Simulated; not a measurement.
# C₃H₇NSi: one molecule under many settings, part 2 of 2

Gaussian basis; the settings change from run to run.

## 9. revPBE0/def2-SVPD

Options: atoms shaken by 0.08 Å, D3(BJ) dispersion.

in.yaml

```yaml
crystal:
  periodic: [false, false, false]
  atoms:
    - {symbol: C, position_ang: [-0.268869, 2.270890, 1.062977]}
    - {symbol: C, position_ang: [-0.227374, 1.098736, 0.560679]}
    - {symbol: N, position_ang: [0.006216, -0.067654, -0.070863]}
    - {symbol: C, position_ang: [-0.736476, -0.982236, 0.942372]}
    - {symbol: Si, position_ang: [0.846530, -0.491938, -1.395616]}
    - {symbol: H, position_ang: [-0.221522, 3.213207, 1.350507]}
    - {symbol: H, position_ang: [-0.187493, -1.269543, 1.759381]}
    - {symbol: H, position_ang: [-0.827080, -1.880876, 0.081708]}
    - {symbol: H, position_ang: [-1.833520, -0.901908, 1.026607]}
    - {symbol: H, position_ang: [0.897770, 0.878903, -2.316813]}
    - {symbol: H, position_ang: [0.366076, -1.491132, -2.080358]}
    - {symbol: H, position_ang: [2.225748, -0.570280, -0.831894]}
basis:
  gaussian: {orbitals: def2-SVPD}
hamiltonian: {xc: {name: revPBE0}, dispersion: d3bj}
output: {forces: true}
```

Launch:

```bash
$ dft run in.yaml --threads 4 --pin off --events-out ev --progress --plain --max-ram 10444MiB
```

What it wrote:

```text
Functional definition: revPBE0
  name "revPBE0"
  cite "Zhang & Yang, Phys. Rev. Lett. 80, 890 (1998) doi:10.1103/PhysRevLett.80.890"
  cite "Adamo & Barone, J. Chem. Phys. 110, 6158 (1999) doi:10.1063/1.478522"
  cite "Perdew, Burke & Ernzerhof, Phys. Rev. Lett. 77, 3865 (1996) doi:10.1103/PhysRevLett.77.3865"
  parameter a = 0.25
  parameter kappa = 1.245
  parameter beta = 0.06672455060314922
  exchange = (1 - a)*pbe_x(kappa = kappa, mu = beta*pi^2/3) + a*exact_x
  correlation = pbe_c(beta = beta)
1375 factors; their error is unknown
mean field evaluation 1: about -12573.6469 eV, gradient 4.4e1 eV
mean field evaluation 2: about -12572.5008 eV, gradient 4.7e1 eV
mean field evaluation 4: about -12578.3309 eV, gradient 5.3e0 eV
mean field evaluation 8: about -12578.4456 eV, gradient 2.5e-1 eV
mean field evaluation 16: about -12578.4458 eV, gradient 4.0e-5 eV
mean field -12578.44576506 eV, -462.2493558893 hartree, gradient 4.0e-5 eV, S^2 0.000000; 0 other end points of the search recorded, 0 dependent functions left out
the calculation of the forces begins
reference -12578.44581277 eV, -462.2493576424 hartree; 23, 23 occupied and 137, 137 virtual orbitals, 1375 factors
Total energy: -12579.01241977 eV, -462.2701800657 hartree
Atom 0 at    -0.268869     2.270890     1.062977 Å, force     0.042931    -9.150421    -3.591971 eV/Å
Atom 1 at    -0.227374     1.098736     0.560679 Å, force     1.354142     6.263531     0.610341 eV/Å
Atom 2 at     0.006216    -0.067654    -0.070863 Å, force    -5.582770     1.352500     7.325280 eV/Å
Atom 3 at    -0.736476    -0.982236     0.942372 Å, force    -1.185040    -3.420345    -8.168788 eV/Å
Atom 4 at     0.846530    -0.491938    -1.395616 Å, force     4.778922     5.714896    -1.366345 eV/Å
Atom 5 at    -0.221522     3.213207     1.350507 Å, force    -0.058754     4.165199     1.572832 eV/Å
Atom 6 at    -0.187493    -1.269543     1.759381 Å, force     1.519978    -0.529582     2.318601 eV/Å
Atom 7 at    -0.827080    -1.880876     0.081708 Å, force     0.322241     0.775203     2.914757 eV/Å
Atom 8 at    -1.833520    -0.901908     1.026607 Å, force     0.441608     1.301173     0.445944 eV/Å
Atom 9 at     0.897770     0.878903    -2.316813 Å, force    -0.152746    -1.744940     0.920258 eV/Å
Atom 10 at     0.366076    -1.491132    -2.080358 Å, force    -1.860052    -4.093843    -2.411488 eV/Å
Atom 11 at     2.225748    -0.570280    -0.831894 Å, force     0.379541    -0.633373    -0.569419 eV/Å
Dipole moment:    -0.129970    -0.477958    -0.010405 e Å
```

Run time: 2.2 s. Hardware: 4 threads of AMD EPYC 7R13, shared host; peak memory 0.4 GiB.

Largest force 9.830 eV/Å, dipole 2.38 D.

## 10. PBE-QIDH/ANO-RCC-VTZP

in.yaml

```yaml
crystal:
  periodic: [false, false, false]
  atoms:
    - {symbol: C, position_ang: [-0.174343, 2.324676, 0.968789]}
    - {symbol: C, position_ang: [-0.162502, 1.210149, 0.512919]}
    - {symbol: N, position_ang: [-0.147744, -0.023292, -0.000526]}
    - {symbol: C, position_ang: [-0.806470, -1.067738, 0.775972]}
    - {symbol: Si, position_ang: [0.914449, -0.366506, -1.340042]}
    - {symbol: H, position_ang: [-0.191206, 3.311481, 1.362463]}
    - {symbol: H, position_ang: [-0.287710, -1.255843, 1.720943]}
    - {symbol: H, position_ang: [-0.822383, -1.990610, 0.194718]}
    - {symbol: H, position_ang: [-1.836559, -0.777781, 0.994565]}
    - {symbol: H, position_ang: [0.853797, 0.772850, -2.283876]}
    - {symbol: H, position_ang: [0.412415, -1.619552, -1.958511]}
    - {symbol: H, position_ang: [2.325154, -0.573134, -0.913411]}
basis:
  gaussian: {orbitals: ANO-RCC-VTZP}
hamiltonian: {xc: {name: PBE-QIDH}}
```

Same command.

What it wrote:

```text
Functional definition: PBE-QIDH
  name "PBE-QIDH"
  cite "Brémond, Sancho-García, Pérez-Jiménez & Adamo, J. Chem. Phys. 141, 031101 (2014) doi:10.1063/1.4890314"
  cite "Perdew, Burke & Ernzerhof, Phys. Rev. Lett. 77, 3865 (1996) doi:10.1103/PhysRevLett.77.3865"
  parameter a = 3^(-1/3)
  parameter c = 1/3
  exchange = (1 - a)*pbe_x + a*exact_x
  correlation = (1 - c)*pbe_c + c*(mp2_os + mp2_ss)
1451 factors; integrals over basis functions are off by at most 1.0e-3 eV
mean field evaluation 1: about -12587.0717 eV, gradient 3.8e1 eV
mean field evaluation 2: about -12587.8056 eV, gradient 3.7e1 eV
mean field evaluation 4: about -12591.0267 eV, gradient 4.0e0 eV
mean field evaluation 8: about -12591.0747 eV, gradient 6.0e-1 eV
mean field evaluation 16: about -12591.0755 eV, gradient 5.5e-4 eV
mean field -12591.07553165 eV, -462.7134912505 hartree, gradient 1.6e-6 eV, S^2 0.000000; 0 other end points of the search recorded, 0 dependent functions left out
9 core orbitals not correlated: weight in the atoms' cores, before any rotation towards them, 1.000 or more for the frozen orbitals, at most 0.000 for the correlated occupied ones
reference -12591.07555048 eV, -462.7134919427 hartree; 14, 14 occupied and 229, 229 virtual orbitals, 1451 factors
second order -25.22443889 eV of doubles, -0.00000000 eV of singles
Total energy: -12599.48369678 eV, -463.0224856199 hartree
Relativity: scalar
```

Wall time 12 s (4 threads of AMD EPYC 7R13, shared host); peak memory 0.83 GiB.

## 11. All runs side by side

| level | charge | multiplicity | geometry | functions | energy (eV) | time |
| --- | --- | --- | --- | --- | --- | --- |
| B97M-V/aug-cc-pVDZ | 0 | 1 | relaxed | 182 | -12588.728 | 4.9 s |
| wB97/aug-pcseg-2 | 0 | 3 | scaled | 395 | -12585.186 | 1.8 min |
| B97/6-31G* | -1 | 2 | relaxed | 93 | -12584.911 | 5.5 s |
| MP2/STO-3G | 0 | 1 | shaken | 36 | -12379.884 | 0.25 s |
| B3LYP5/pcseg-2 | 0 | 1 | shaken | 252 | -12587.923 | 25 s |
| B2PLYP/STO-3G | 0 | 3 | scaled | 36 | -12412.836 | 3.7 s |
| PBE0-DH/def2-SVP | 0 | 1 | relaxed | 109 | -12574.706 | 2.2 s |
| revPBE0/def2-SVPD | 0 | 1 | shaken | 160 | -12579.012 | 2.2 s |
| PBE-QIDH/ANO-RCC-VTZP | 0 | 1 | relaxed | 252 | -12599.484 | 12 s |

## 12. Summary of results

This closing draws on all 2 parts.

```
                                         quantity                      value
                                             runs                          9
                                         quickest         MP2/STO-3G, 0.25 s
                                          slowest  wB97/aug-pcseg-2, 1.8 min
spread of total energies, same state and geometry                    24.8 eV
```

What this shows: wB97/aug-pcseg-2 took 436 times as long as MP2/STO-3G. The jobs differ in tasks and options as well as level. Total energies at one charge and spin differ by 25 eV between levels, so only differences within one level mean anything. Some of these runs are scalar-relativistic and others not, which shifts the totals of all-electron atoms past neon by several eV an atom and more; core potentials, where a basis has them, take the core out of the total altogether. At the PBE0-D4/def2-TZVP geometry and in the same state, the sound runs without point charges leave forces up to 1.07 eV/Å (B97M-V/aug-cc-pVDZ), against 12.0 eV/Å where the atoms were moved.
